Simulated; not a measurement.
# K: a hydrostatic pressure series, part 3 of 4

Aim: relax K at pressures from -3 to 60 GPa within the symmetry of the start, and follow volume, cell shape and gap.

DFT PBEsol, scalar-relativistic, plane waves, PAW. Earlier steps stand in the parts before.

## (8) Variant: lower_state_search standard

The input, input.yaml:

```yaml
crystal:
  lattice:
    - [3.7500784469, 0.0, 0.0]
    - [-1.8750392234, 3.2476632012, 0.0]
    - [0.0, 0.0, 12.176903577]
  atoms:
    - { symbol: K, position: [0.0, 0.0, 0.0] }
    - { symbol: K, position: [0.3333333333, 0.6666666667, 0.75] }
    - { symbol: K, position: [0.0, 0.0, 0.5] }
    - { symbol: K, position: [0.6666666667, 0.3333333333, 0.25] }
basis:
  ecutwfc: 420
kpoints:
  mp_grid: { grid: [12, 12, 4] }
hamiltonian:
  xc: pbesol
scf:
  occupations: { method: gaussian, width: 0.1 }
  lower_state_search: standard
output:
  forces: true
  eigenvalues: true
  stress: true
```

The run is started by

```sh
dft run input.yaml --threads 1 --pin off --max-ram 2560MiB --backend cpu --events-out ev --progress --plain --runs-dir out
```

The program printed, cut to the lines that bear on the results:

```text
Warning: RAYON_NUM_THREADS=1 ignored (pool sized by the plan → 1); use --threads N
[...]
Pseudopotentials: kind: paw
Pseudopotential: K, paw, valence charge 9, recommended cutoff 420 eV (normal), K.paw
Functional definition: PBEsol
[...]
Crystal: 4 atoms, lattice volume = 148.302 Å³
Basis set: ecut = 420 eV, 2885 PW (Γ), exchange–correlation on 54×54×180 points (8 copies of the dense FFT grid, shifted against one another)
[...]
  atom   1  K      0.00000000    -0.00000000     0.00000000
  atom   2  K      0.00000000     0.00000000     0.00000000
  atom   3  K      0.00000000    -0.00000000     0.00000000
  atom   4  K     -0.00000000     0.00000000     0.00000000
[...]
--- Stress (GPa, compression-positive) ---
        7.981272       0.000000       0.000000
       -0.000000       7.981272       0.000000
        0.000000       0.000000       7.974077
  P = ⅓ Tr σ = 7.9789 GPa (79.789 kbar)
--- Band table (eV; the first three rows and the last of 57) ---
[... band rows left out ...]
[...]
```

Wall time 7.7 s (1 thread of Arm Neoverse V2, shared host); peak memory 0.42 GiB.

| run | ending | energy change | pressure (GPa) | gap (eV) | force (eV/Å) | cycles | time |
| --- | --- | --- | --- | --- | --- | --- | --- |
| step 7 | converged | 0 | 8.0 | 0.00 | 0.00 | - | 41 s |
| variant | converged | 0.0 meV/atom | 8.0 | 0.00 | 0.00 | 6 | 7.7 s |

The changed input (search for lower states) leaves the energy the same to the digits printed.

## (9) Target pressure 15 GPa

The input, input.yaml:

```yaml
crystal:
  lattice:
    - [3.6513979427, 0.0, 0.0]
    - [-1.8256989713, 3.1622033777, 0.0]
    - [0.0, 0.0, 11.8564774842]
  atoms:
    - { symbol: K, position: [0.0, 0.0, 0.0] }
    - { symbol: K, position: [0.3333333333, 0.6666666667, 0.75] }
    - { symbol: K, position: [0.0, 0.0, 0.5] }
    - { symbol: K, position: [0.6666666667, 0.3333333333, 0.25] }
basis:
  ecutwfc: 420
kpoints:
  mp_grid: { grid: [12, 12, 4] }
hamiltonian:
  xc: pbesol
scf:
  occupations: { method: gaussian, width: 0.1 }
output:
  forces: true
  stress: true
  eigenvalues: true
relax:
  adjacent_minimum: "off"
  f_tol: 0.008
  max_steps: 50
  cell: { stress_tol: 0.08, p_target: 15.0 }
```

The run is started by

```sh
dft run input.yaml --threads 1 --pin off --max-ram 2560MiB --backend cpu --events-out ev --progress --plain --runs-dir out
```

The program printed:

```text
Warning: RAYON_NUM_THREADS=1 ignored (pool sized by the plan → 1); use --threads N
[... 6 set-up lines as earlier in the session ...]
Crystal: 4 atoms, lattice volume = 136.900 Å³
Basis set: ecut = 420 eV, 2631 PW (Γ), exchange–correlation on 50×50×160 points (8 copies of the dense FFT grid, shifted against one another)
Bands: 22, of which v1, the nominal top of the filled ones, is band 18 counted from 1 (17 counted from 0)
[... 1 set-up line as earlier in the session ...]
Space group: P63/mmc (ITA 194), of the structure as read, at distance tolerance 5.2e-5 Å
k-points: 57 of 576
[... 7 set-up lines as earlier in the session ...]
SCF iter   1: F=—  HF=-6061.451779 eV  |F-HF|=—  |Δ(HF+E_count)|=         —  Δρ=3.07e-3  dr2=1.39e-2  ethr=1.77e-3  ⟨swp⟩=5.5  Hψ=5504  notcnv=0
preconditioner: auto → Kerker (q_TF=auto, 2.184 Å⁻¹)  [metal: Δε(μ)=0.037 eV  Ē_g=14.562 eV  σ=0.100 eV  W_gap=0.20  n_scr=26 (ndim 8)  ℏωp=16.8 eV  f_vac=0.000  D(μ)=3.68/eV (n_scr^D=26)]
SCF iter   2: F=—  HF=-6061.445758 eV  |F-HF|=—  |Δ(HF+E_count)|=   6.02e-3  Δρ=1.60e-3  dr2=4.15e-3  ethr=3.85e-5  ⟨swp⟩=2.5  Hψ=2588  notcnv=0
SCF iter   3: F=—  HF=-6061.444942 eV  |F-HF|=—  |Δ(HF+E_count)|=   8.16e-4  Δρ=4.39e-4  dr2=4.07e-4  ethr=1.15e-5  ⟨swp⟩=2.1  Hψ=2250  notcnv=0
SCF iter   4: F=—  HF=-6061.445006 eV  |F-HF|=—  |Δ(HF+E_count)|=   6.36e-5  Δρ=1.19e-4  dr2=2.32e-5  ethr=1.13e-6  ⟨swp⟩=2.5  Hψ=2286  notcnv=0
SCF iter   5: F=—  HF=-6061.444977 eV  |F-HF|=—  |Δ(HF+E_count)|=   2.90e-5  Δρ=2.58e-5  dr2=1.11e-6  ethr=6.44e-8  ⟨swp⟩=2.8  Hψ=2081  notcnv=0
SCF iter   6: F=-6061.444977 eV  HF=-6061.444977 eV  |F-HF|=1.29e-8  |Δ(HF+E_count)|=   1.18e-7  Δρ=5.08e-6  dr2=3.14e-8  ethr=2.78e-10  ⟨swp⟩=4.2  Hψ=5417  notcnv=0
SCF 1 converged in 6 iterations: F = -6061.444977 eV  dr2 = 3.14e-8
relax step   1: F+E_penalty+E_count = -6061.44497724 eV  Δ(F+E_penalty+E_count) = +0.000e0 eV  max|allowed force component| = 6.650e-18 eV/Å  Δτ_max = 0.0000 Å  P = +10.224 GPa  Ω = 136.900 Å³  (6 SCF iters, dr2 threshold 1.00e-7 eV, accepted)
[... 12 lines left out ...]
relax step   2: F+E_penalty+E_count = -6060.11455598 eV  Δ(F+E_penalty+E_count) = +1.330e0 eV  max|allowed force component| = 1.850e-17 eV/Å  Δτ_max = 0.0000 Å  P = +14.544 GPa  Ω = 119.557 Å³  energy of the carried Pulay correction = +1.906e-4 eV  (5 SCF iters, dr2 threshold 4.00e-7 eV, accepted)
[... 9 lines left out ...]
relax step   3: F+E_penalty+E_count = -6059.96836188 eV  Δ(F+E_penalty+E_count) = +1.462e-1 eV  max|allowed force component| = 2.718e-17 eV/Å  Δτ_max = 0.0000 Å  P = +14.986 GPa  Ω = 117.966 Å³  energy of the carried Pulay correction = +2.094e-4 eV  (4 SCF iters, dr2 threshold 4.00e-7 eV, accepted)
[... 8 lines left out ...]
relax step   4: F+E_penalty+E_count = -6059.94830769 eV  Δ(F+E_penalty+E_count) = +2.005e-2 eV  max|allowed force component| = 1.879e-17 eV/Å  Δτ_max = 0.0000 Å  P = +15.034 GPa  Ω = 117.747 Å³  energy of the carried Pulay correction = +2.122e-4 eV  (4 SCF iters, dr2 threshold 5.74e-8 eV, accepted)
[... 9 lines left out ...]
relax step   5: F+E_penalty+E_count = -6059.94757237 eV  Δ(F+E_penalty+E_count) = +7.353e-4 eV  max|allowed force component| = 9.830e-18 eV/Å  Δτ_max = 0.0000 Å  P = +15.000 GPa  Ω = 117.733 Å³  energy of the carried Pulay correction = +2.127e-4 eV  (4 SCF iters, dr2 threshold 6.58e-8 eV, accepted)
[... 9 lines left out ...]
relax step   6: F+E_penalty+E_count = -6059.94741037 eV  Δ(F+E_penalty+E_count) = +1.620e-4 eV  max|allowed force component| = 4.626e-18 eV/Å  Δτ_max = 0.0000 Å  P = +15.000 GPa  Ω = 117.733 Å³  stress off target by 9.66e-3 GPa  SCF on the basis re-selected at this cell (its energy is not comparable with the rows above)  (4 SCF iters)
basis re-selected at this cell: Δ(F+E_penalty+E_count) = +1.620e-4 eV, ΔP = -0.001 GPa vs the last step (what re-selecting the basis moved, of the pressure what is left beyond the Pulay correction that the steps carried, after the strain that the cell walked since its last selection, with what the two solves' SCF thresholds leave and, on support functions, any second-order correction that the steps lacked; it is no measure of the basis error at this ecutwfc). The dense FFT grid was sized anew with the basis: this SCF ran on 24×24×80 points, the steps before it on 25×25×80, so part of this shift can come from that change (see relax.cell in the input reference). This SCF's stress stands 9.66e-3 GPa from its target on what of the cell is left free (relax.cell.stress_tol is 8.00e-2 GPa) and its largest allowed force component is 4.63e-18 eV/Å (relax.f_tol is 8.00e-3 eV/Å): within both
SCF converged after 4 iterations
Free energy (F): -6059.947410 eV
Harris-Foulkes:  -6059.947410 eV  (|F-HF|=7.28e-12)
Internal energy: -6059.923630 eV  (E = F + TS)
E sigma→0 (E₀):  -6059.935520 eV
Entropy (-TS):   -0.023781 eV (-5.945 meV/atom)
Fermi energy:    7.821892 eV
--- Per-component energies (eV) ---
  E_band       = -357.842826
  E_kinetic    = 1023.024630
  E_local      = -2090.551185  (includes V_loc(G=0)·N_el)
  E_nonlocal   = 60.648602
  E_hartree    = 713.184937
  E_xc         = -535.289586
  E_vxc        = -656.865275  (∫ρ·V_xc dr)
  E_paw        = -3049.262343  (= ΣΔE_a)
  E_vpaw       = -120.469473  (= ΣTr[D̂ρ^β])
  E_aug_tail   = -0.000012  (compensation charges beyond the density's cutoff)
  E_ewald      = -2182.110212
  E_core_change = 0.431541  (= ΣΔE_core)
  E_smearing   = -0.023781  (= −TS)
  E_closure    = -0.000000  (closes the sum)
  Σ components = -6059.947410   (vs F -6059.947410, Δ=0.00e0)
--- Forces (eV/Å), atoms counted from 1 ---
  atom   1  K     -0.00000000     0.00000000     0.00000000
  atom   2  K     -0.00000000     0.00000000     0.00000000
  atom   3  K      0.00000000    -0.00000000     0.00000000
  atom   4  K     -0.00000000    -0.00000000     0.00000000
  max |Σ_I F_I| component: 8.10e-18 eV/Å
--- Stress (GPa, compression-positive) ---
       14.994999       0.000000       0.000000
        0.000000      14.994999       0.000000
        0.000000       0.000000      15.009658
  P = ⅓ Tr σ = 14.9999 GPa (149.999 kbar)
--- Band table (eV; the first three rows and the last of 57) ---
  k-point 0: bands = ["-24.4755", "-24.3901", "-24.3876", "-24.3000", "-8.6040", "-8.0832", "-8.0806", "-7.6058", "-7.6058", "-7.5475", "-7.5475", "-7.5452", "-7.5452", "-7.4989", "-7.4859", "-7.4859", "4.3648", "5.8745", "5.8754", "7.6802", "9.6094", "10.6623"]
  k-point 1: bands = ["-24.4689", "-24.4223", "-24.3551", "-24.3068", "-8.5659", "-8.2877", "-7.8672", "-7.6013", "-7.6013", "-7.5692", "-7.5692", "-7.5460", "-7.5233", "-7.5233", "-7.4905", "-7.4905", "4.4747", "5.2765", "6.5132", "7.5232", "9.6829", "10.2367"]
  k-point 2: bands = ["-24.4503", "-24.4503", "-24.3262", "-24.3262", "-8.4562", "-8.4562", "-7.6774", "-7.6774", "-7.5885", "-7.5885", "-7.5885", "-7.5885", "-7.5037", "-7.5037", "-7.5037", "-7.5037", "4.7909", "4.7909", "7.0992", "7.0992", "9.8971", "9.8971"]
  k-point 56: bands = ["-24.2469", "-24.2469", "-24.2443", "-24.2443", "-8.3416", "-8.3416", "-8.2842", "-8.2842", "-8.1618", "-8.1618", "-8.1059", "-8.1059", "-7.7588", "-7.7588", "-7.7495", "-7.7495", "8.8021", "8.8021", "8.8628", "8.8628", "9.2911", "9.2911"]
--- Relaxed structure (5 steps of the walk, 5 accepted, 1 SCFs on fresh bases) ---
  F+E_penalty+E_count = -6059.94741037 eV   max|allowed force component| = 4.626e-18 eV/Å   (the final SCF, on the basis selected at the relaxed cell)
  cell:  # Å, volume = 117.7331 Å³
    - [3.4512737455815135, -2.7285283647820424e-11, 0.0]
    - [-1.7256368727671265, 2.988890739101505, 0.0]
    - [0.0, 0.0, 11.413244311371594]
  atoms:
    - { symbol: K, position: [9.350803725274409e-35, -2.9183493957460697e-35, 6.345193043454976e-37] }
    - { symbol: K, position: [0.3333333333333332, 0.6666666666666666, 0.7499999999999999] }
    - { symbol: K, position: [4.547119598138248e-35, 1.6495018324679713e-35, 0.49999999999999994] }
    - { symbol: K, position: [0.6666666666666665, 0.33333333333333326, 0.24999999999999997] }
```

Wall time 35 s (1 thread of Arm Neoverse V2, shared host); peak memory 0.43 GiB.

The steps of the relaxation:

```csv
step,energy from step 1 (eV/cell),largest force component (eV/Å),pressure (GPa),volume (Å³)
1,0.0000,0.0000,10.22,136.90
2,1.3304,0.0000,14.54,119.56
3,1.4766,0.0000,14.99,117.97
4,1.4967,0.0000,15.03,117.75
5,1.4974,0.0000,15.00,117.73
6,1.4976,0.0000,15.00,117.73
```

Step 1 is the start. Step 6 repeats the geometry before it on a plane-wave basis chosen anew for that cell, so its energy need not be comparable with the rows above.

«Before» is this run's own start.

|  | before | after | change |
| --- | --- | --- | --- |
| a (Å) | 3.651 | 3.451 | -5.5 % |
| b (Å) | 3.651 | 3.451 | -5.5 % |
| c (Å) | 11.856 | 11.413 | -3.7 % |
| volume (Å³/atom) | 34.23 | 29.43 | -14.0 % |
| shortest distance (Å) | 3.637 | 3.451 | -5.1 % |
| space group (0.01 Å) | P6_3/mmc | P6_3/mmc | same |

Forces and stress were held to the start's 24 operations: a distortion of lower symmetry was not tested.

## (10) The same system, input altered

The input, input.yaml:

```yaml
crystal:
  lattice:
    - [2.41589162, 0.0, 0.0]
    - [-1.20794581, 2.09222352, 0.0]
    - [0.0, 0.0, 7.98927102]
  atoms:
    - { symbol: K, position: [0.0, 0.0, 0.0] }
    - { symbol: K, position: [0.3333333333, 0.6666666667, 0.75] }
    - { symbol: K, position: [0.0, 0.0, 0.5] }
    - { symbol: K, position: [0.6666666667, 0.3333333333, 0.25] }
basis:
  ecutwfc: 420
kpoints:
  mp_grid: { grid: [12, 12, 4] }
hamiltonian:
  xc: pbesol
scf:
  occupations: { method: gaussian, width: 0.1 }
  max_iter: 100
output:
  forces: true
  eigenvalues: true
  stress: true
```

The run is started by

```sh
dft run input.yaml --threads 1 --pin off --max-ram 2560MiB --backend cpu --events-out ev --progress --plain --runs-dir out
```

The program printed, cut to the lines that bear on the results:

```text
Warning: RAYON_NUM_THREADS=1 ignored (pool sized by the plan → 1); use --threads N
[...]
[... 3 set-up lines as earlier in the session ...]
[...]
Crystal: 4 atoms, lattice volume = 40.382 Å³
Basis set: ecut = 420 eV, 741 PW (Γ), exchange–correlation on 36×36×108 points (8 copies of the dense FFT grid, shifted against one another)
[...]
  atom   1  K     -0.00000000     0.00000000    -0.00000000
  atom   2  K      0.00000000     0.00000000     0.00000000
  atom   3  K      0.00000000     0.00000000     0.00000000
  atom   4  K      0.00000000    -0.00000000     0.00000000
[...]
--- Stress (GPa, compression-positive) ---
      143.264416      -0.000000       0.000000
       -0.000000     143.264416       0.000000
        0.000000       0.000000     144.087471
  P = ⅓ Tr σ = 143.5388 GPa (1435.388 kbar)
--- Band table (eV; the first three rows and the last of 57) ---
[... band rows left out ...]
[...]
```

It took 2.4 s on 1 thread of Arm Neoverse V2, shared host; peak memory 0.3 GiB.

## (11) Checking the result

This run ends as converged. It gives a pressure of 144 GPa, far from the sound run.

The structure was scaled down until the atoms press into each other. The shortest distance in the input is 2.42 Å.

What to do: use the intended lattice or bond lengths.

| run | ending | energy change | pressure (GPa) | gap (eV) | force (eV/Å) | cycles | time |
| --- | --- | --- | --- | --- | --- | --- | --- |
| step 9 | converged | 0 | 15.0 | 0.00 | 0.00 | - | 35 s |
| altered | converged | +4.83 eV/atom | 143.5 | 0.00 | 0.00 | 7 | 2.4 s |

Changing the structure moves the energy by +4.83 eV/atom, and the pressure goes from 15.0 to 143.5 GPa.

(Part 3 of 4 ends here.)
